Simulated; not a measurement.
Crystal: MgTi2.

```
CELL_PARAMETERS angstrom
2.56673 1.48190 4.88393
-2.56673 1.48190 4.88393
0.00000 -2.96381 4.88393
ATOMIC_POSITIONS crystal
Ti 0.00000 0.65936 0.34064
Ti 0.50000 0.50000 0.50000
Ti 0.65936 0.34064 0.00000
Ti 0.34064 0.00000 0.65936
Mg 0.83477 0.83477 0.83477
Mg 0.16523 0.16523 0.16523
```

The cell comes from a database or a generator and needn't be the stable form of this composition.

| Item | Value |
| --- | --- |
| Program | unnamed code |
| Task | single point |
| Functional | PBE |
| Potentials or basis | built-in PAW |
| Cutoff | 420 eV (not typed: the program's choice for these potentials) |
| k mesh | 6 × 6 × 6 |
| Occupations | fermi-dirac, width 0.05 eV |
| Spin | no spin polarisation |

On this cell: pressure -0.2 GPa; largest force 0.024 eV/Å; band gap on the k mesh none (metal or under the smearing width).

The same run follows on a disturbed copy (atoms moved at random, drawn with an rms of 0.05 Å):

```
Ti Mg
1.0
     2.56673    1.48190    4.88393
    -2.56673    1.48190    4.88393
     0.00000   -2.96381    4.88393
Ti Mg
4 2
Direct
  0.00839 0.66314 0.33501
  0.50635 0.48647 0.50985
  0.65391 0.34931 0.99805
  0.34812 0.99126 0.66803
  0.83762 0.82685 0.83724
  0.16975 0.16595 0.15883
```

Task: What changes?

Result: The energy (extrapolated to zero smearing) moves by +5.9 meV/atom; pressure 0.0 GPa; largest force 0.363 eV/Å; band gap on the k mesh none (metal or under the smearing width).

Forces on the atoms (eV/Å):
```
Ti  -0.012 -0.206 -0.121
Ti  -0.190  0.304 -0.061
Ti   0.251 -0.056  0.004
Ti  -0.116  0.195 -0.200
Mg  -0.020  0.036  0.243
Mg   0.087 -0.273  0.135
```

Stress tensor (GPa, compression positive):
```
-0.11 -0.10 -0.08
-0.10  0.03  0.12
-0.08  0.12 -0.01
```

Run times: of two timed runs behind this (PBE single point; inputs of 6 atoms), the shorter needed 11 s of wall time and the longer 53 s, on 2 threads of Intel Xeon at 2.5 GHz (Skylake/Cascade Lake). Launch command: `dft run input.yaml --threads 2 --pin off --max-ram 5120MiB --backend cpu --events-out ev --progress --plain --runs-dir out`. The hosts were shared with other jobs. The program was a development build.
